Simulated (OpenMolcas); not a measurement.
# Os³⁺ among point charges: CASSCF and CASPT2 levels and susceptibility

Aim: the splitting of the states of Os³⁺ in the field of 3 point charges, its lowest levels with spin-orbit coupling and its magnetic susceptibility.

Program: OpenMolcas 26.06. Level of theory: state-averaged CASSCF and CASPT2, spin-orbit coupling by RASSI with atomic mean-field integrals. These are calculated values, not measurements, unless marked.

## Step 1: The system

- Species: Os³⁺ (osmium, Z = 76, 73 electrons)
- Basis: ANO-RCC-VDZP [7s6p4d2f1g], 68 functions
- Scalar Hamiltonian: DKH2, point nucleus
- Inactive shells: 1s 2s 2p 3s 3p 3d 4s 4p 4d 4f 5s 5p
- Active space: 5 electrons in 5 orbitals (5d)
- Some configurations of this space: 5d5
- Orbitals: optimised for each spin and parity, averaged over all roots

Outer shells as boxes (Hund's rule):

5d5
```
5d [↑ ][↑ ][↑ ][↑ ][↑ ]
```

The ion sits among 3 point charges of -1 e arranged as a planar triangle (D3h), 2.19 Å from the ion.

The work runs as a chain of OpenMolcas steps in one folder; each step below is one input file. Labels, J, g values, rates, χT and fits are worked out afterwards by a script from the matrices that RASSI stores.

## Step 2: One- and two-electron integrals

a.inp reads:

```
&GATEWAY
Coord
1

Os 0.0 0.0 0.0
Basis=ANO-RCC-VDZP
Group=NoSym
NoMove
AngMom=0.0 0.0 0.0
AMFI
XField
3 Angstrom 0
2.190000 0.000000 0.000000 -1.000000
-1.095000 1.896596 0.000000 -1.000000
-1.095000 -1.896596 0.000000 -1.000000
&SEWARD
```

Command:

```sh
> OMP_NUM_THREADS=1 MOLCAS_MEM=1689 MOLCAS_PROJECT=a pymolcas a.inp > a.log
```

Output:

```text
Basis set label: OS.ANO-RCC...7S6P4D2F1G.

      Electronic valence basis set:
      ------------------
      Associated Effective Charge  76.000000 au
      Associated Actual Charge     76.000000 au
      Nuclear Model: Point charge

      Shell  nPrim  nBasis  Cartesian Spherical Contaminant
         s      24       7        X
         p      21       6        X
         d      15       4                 X
         f      11       2                 X
         g       4       1                 X
                  Relativistic Douglas-Kroll-Hess integrals:
                    - DKH order of Hamiltonian: 2
                    - DKH order of Properties : 0
                  Atomic mean-field integrals
```

## Step 3: CASSCF: sextets, 1 root

a.inp reads:

```
&RASSCF
FileOrb=start.orb
Symmetry=1
Spin=6
nActEl=5 0 0
Inactive=34
Ras2=5
CIRoot=1 1 1
SDav=1
CIMx=300
Iter=120 100
PrWF=0.3
OrbListing=Nothing
MaxOrb=0
>>> COPY $Project.JobIph JOB001
```

start.orb holds the contracted functions of the basis, ordered by shell, or the orbitals of the step before.

Output, shortened:

```text
[...]
      Number of active orbitals                  5
[...]
      Spin quantum number                      2.5
[...]
      Active orbitals                            5
[...]
      Number of CSFs                             1
      Number of root(s) required                 1
[...]
      Convergence after 11 iterations
[...]
      Natural orbitals and occupation numbers for root  1
      sym 1:   1.000000   1.000000   1.000000   1.000000   1.000000
::    RASSCF root number  1 Total energy: -17237.99848083
```

## Step 4: CASSCF: quartets, 24 roots

a.inp reads:

```
&RASSCF
FileOrb=start.orb
Symmetry=1
Spin=4
nActEl=5 0 0
Inactive=34
Ras2=5
CIRoot=24 24 1
SDav=24
CIMx=300
Iter=120 100
PrWF=0.3
OrbListing=Nothing
MaxOrb=0
>>> COPY $Project.JobIph JOB002
```

Output, shortened:

```text
[...]
      Number of active orbitals                  5
[...]
      Spin quantum number                      1.5
[...]
      Active orbitals                            5
[...]
      Number of CSFs                            24
      Number of root(s) required                24
[...]
      Convergence after  9 iterations
[...]
      Natural orbitals and occupation numbers for root  1
      sym 1:   0.703826   1.296174   1.000000   1.296174   0.703826
      Natural orbitals and occupation numbers for root  2
      sym 1:   0.703556   1.296444   1.000000   1.296444   0.703556
      Natural orbitals and occupation numbers for root  3
      sym 1:   1.000000   1.000000   1.435395   1.000000   0.564605
::    RASSCF root number  1 Total energy: -17237.89484608
::    RASSCF root number  2 Total energy: -17237.89470375
::    RASSCF root number  3 Total energy: -17237.89087596
[...]
::    RASSCF root number 21 Total energy: -17237.80156558
::    RASSCF root number 22 Total energy: -17237.80150840
::    RASSCF root number 23 Total energy: -17237.79373407
::    RASSCF root number 24 Total energy: -17237.79373407
```

## Step 5: CASSCF: doublets, 75 roots

a.inp reads:

```
&RASSCF
FileOrb=start.orb
Symmetry=1
Spin=2
nActEl=5 0 0
Inactive=34
Ras2=5
CIRoot=75 75 1
SDav=75
CIMx=300
Iter=120 100
PrWF=0.3
OrbListing=Nothing
MaxOrb=0
>>> COPY $Project.JobIph JOB003
```

Output, shortened:

```text
[...]
      Number of active orbitals                  5
[...]
      Spin quantum number                      0.5
[...]
      Active orbitals                            5
[...]
      Number of CSFs                            75
      Number of root(s) required                75
[...]
      Convergence after  8 iterations
[...]
      Natural orbitals and occupation numbers for root  1
      sym 1:   0.992813   1.418682   0.675632   1.412087   0.500786
      Natural orbitals and occupation numbers for root  2
      sym 1:   0.500798   1.412087   0.675614   1.418682   0.992819
      Natural orbitals and occupation numbers for root  3
      sym 1:   0.777545   1.286972   0.870967   1.286971   0.777544
::    RASSCF root number  1 Total energy: -17237.84095454
::    RASSCF root number  2 Total energy: -17237.84095454
::    RASSCF root number  3 Total energy: -17237.84092916
[...]
::    RASSCF root number 27 Total energy: -17237.81074390
::    RASSCF root number 28 Total energy: -17237.81071804
::    RASSCF root number 29 Total energy: -17237.81071804
::    RASSCF root number 30 Total energy: -17237.80923768
```

## Step 6: RASSI: spin-orbit coupling between the states

a.inp reads:

```
&RASSI
NrOfJobIphs=3 1 24 75
1
1 2 3 4 5 6 7 8 9 10 11 12 13 14 15 16 17 18 19 20 21 22 23 24
1 2 3 4 5 6 7 8 9 10 11 12 13 14 15 16 17 18 19 20 21 22 23 24 25 26 27
28 29 30 31 32 33 34 35 36 37 38 39 40 41 42 43 44 45 46 47 48 49 50 51
52 53 54 55 56 57 58 59 60 61 62 63 64 65 66 67 68 69 70 71 72 73 74 75
IphNames
JOB001
JOB002
JOB003
EJob
SpinOrbit
DIPRint=1.0
SOCoupling=1000.0
Subsets=2
Property=9
'ANGMOM' 1 'ANGMOM' 2 'ANGMOM' 3 'MLTPL  1' 1 'MLTPL  1' 2 'MLTPL  1' 3
'AMFI' 1 'AMFI' 2 'AMFI' 3
SOProperty=3
'ANGMOM' 1 'ANGMOM' 2 'ANGMOM' 3
```

Command:

```sh
> OMP_NUM_THREADS=1 MOLCAS_MEM=1689 MOLCAS_PROJECT=a pymolcas a.inp > a.log
```

Output, shortened:

```text
SPIN-FREE ENERGIES:
  (Shifted by EMIN (a.u.) =     -17237.9984808304)
 SF State       Relative EMIN(au)   Rel lowest level(eV)    D:o, cm**(-1)      L_eff
     1             0.0000000000        0.0000000000              0.0000         0.0
     2             0.1036347518        2.8200452592          22745.1989         3.9
     3             0.1037770829        2.8239182850          22776.4370         3.9
     4             0.1076048730        2.9280777603          23616.5398         3.9
     5             0.1076048749        2.9280778122          23616.5402         3.9
     6             0.1104835547        3.0064106800          24248.3374         4.0
     7             0.1104835547        3.0064106800          24248.3374         4.0
     8             0.1124168366        3.0590179619          24672.6438         3.3
     9             0.1124168376        3.0590179886          24672.6440         3.3
    10             0.1146243451        3.1190873278          25157.1359         3.9
[...]
Eigenvalues of complex Hamiltonian:
   -----------------------------------
  (Shifted by EMIN (a.u.) =     -17237.9984808304)
 SO State       Relative EMIN(au)   Rel lowest level(eV)    D:o, cm**(-1)     J-value
     1            -0.0147546876        0.0000000000              0.0000         2.5
     2            -0.0147546876        0.0000000000              0.0000         2.5
     3            -0.0141834995        0.0155428206            125.3613         2.1
     4            -0.0141834995        0.0155428206            125.3613         2.1
     5            -0.0131763330        0.0429492171            346.4088         1.2
     6            -0.0131763330        0.0429492171            346.4088         1.2
     7             0.0639330240        2.1412017115          17269.9565         2.5
     8             0.0639330240        2.1412017115          17269.9565         2.5
     9             0.0695705186        2.2946057570          18507.2436         2.4
    10             0.0695705186        2.2946057570          18507.2436         2.4
    11             0.0795048388        2.5649323805          20687.5748         2.7
[...]
```

These steps: 30 s of run time, 1 thread of Arm Neoverse V1, shared host.

Spin-free states, with their symmetry labels:

```csv
state,degeneracy,E (cm-1),free-ion L (%)
6A1,1,0,S (100)
4A2,1,22745,G (90)
4A1,1,22776,G (90)
4E,2,23617,G (89)
4E,2,24248,G (100)
4E,2,24673,G (64)
4A1,1,25157,G (95)
4E,2,25250,D (38)
4A2,1,28680,P (100)
4A1,1,29063,D (95)
4E,2,30003,D (82)
4E,2,32694,P (54)
2E,2,34573,I (87)
2A1,1,34579,I (88)
2A2,1,34585,I (88)
2E,2,34749,I (94)
2A1,1,34769,I (94)
2E,2,34839,I (90)
doublet,2,35284,I (100)
2E,2,35309,I (98)
2E,2,37836,D (63)
2A1,1,37993,F (89)
2A2,1,38009,F (89)
2E,2,38240,D (34)
```

With spin-orbit coupling:

| E (cm-1) | Degeneracy | Label | 2S+1 | g |
| --- | --- | --- | --- | --- |
| 0.0 | 2 | E1/2 | 6 | 1.95 5.84 5.84 |
| 125.4 | 2 | E3/2 | 6 | 0.00 0.00 5.86 |
| 346.4 | 2 | E1/2 | 6 | 0.00 0.00 9.80 |
| 17270 | 2 | E1/2 | 4 | 0.85 3.45 3.45 |
| 18507 | 2 | E3/2 | 4 | 0.00 0.00 1.90 |
| 20688 | 2 | E1/2 | 4 | 1.70 3.54 3.54 |
| 21431 | 2 | E1/2 | 4 | 0.04 0.04 3.92 |
| 22153 | 2 | E1/2 | 4 | 0.13 0.13 4.20 |
| 22211 | 2 | E3/2 | 4 | 0.00 0.00 2.63 |
| 22877 | 2 | E1/2 | 4 | 0.15 0.15 7.70 |
| 23468 | 2 | E1/2 | 4 | 0.80 0.80 1.95 |
| 23755 | 2 | E3/2 | 4 | 0.00 0.00 10.90 |
| 23889 | 2 | E3/2 | 4 | 0.00 0.00 3.78 |
| 24235 | 2 | E1/2 | 4 | 0.02 0.02 5.85 |
| 24631 | 2 | E3/2 | 4 | 0.00 0.00 3.70 |
| 24789 | 2 | E1/2 | 4 | 0.60 1.81 1.81 |
| 24886 | 2 | E1/2 | 4 | 0.00 0.00 6.76 |
| 24980 | 2 | E1/2 | 4 | 0.00 0.00 13.64 |
| 25177 | 2 | E1/2 | 4 | 0.10 0.97 0.97 |
| 25549 | 2 | E1/2 | 4 | 1.08 1.08 2.75 |
| 26183 | 2 | E3/2 | 4 | 0.00 0.00 5.51 |
| 26253 | 2 | E1/2 | 4 | 0.04 0.04 9.57 |
| 26427 | 2 | E1/2 | 4 | 0.05 0.05 7.52 |
| 26880 | 2 | E3/2 | 4 | 0.00 0.00 10.76 |

The table of states holds 24 of 65 computed; the rest, higher up, is left out. Labels of spin-orbit levels are those of the rotation subgroup (D3 for D3h). Principal g values are given for doublets only; a zero marks a field direction without first-order Zeeman splitting.

Powder χT (cm³ K/mol): 2.30 at 2 K, 2.36 at 5 K, 2.46 at 10 K, 2.67 at 20 K, 3.23 at 50 K, 3.70 at 100 K, 3.89 at 150 K, 3.98 at 200 K, 4.04 at 250 K, 4.07 at 300 K.

Orbitals of the lowest block (energies include the constant potential of the surroundings):

```csv
shell,space,energy (hartree),mean occupation,⟨r²⟩ (bohr²)
1s,inactive,-2724.1585,2.000,0.000402
2s,inactive,-480.4386,2.000,0.00656
2p,inactive,-420.2647,6.000,0.00546
3s,inactive,-114.4914,2.000,0.0428
3p,inactive,-96.3928,6.000,0.0435
3d,inactive,-75.2398,10.000,0.0364
4s,inactive,-25.7272,2.000,0.211
4p,inactive,-19.6515,6.000,0.239
4d,inactive,-11.7781,10.000,0.277
4f,inactive,-3.0131,14.000,0.372
5s,inactive,-4.3616,2.000,1.17
5p,inactive,-2.6864,6.000,1.54
5d,RAS2,,5.000,3.06
```

[end of part 1 of 2]
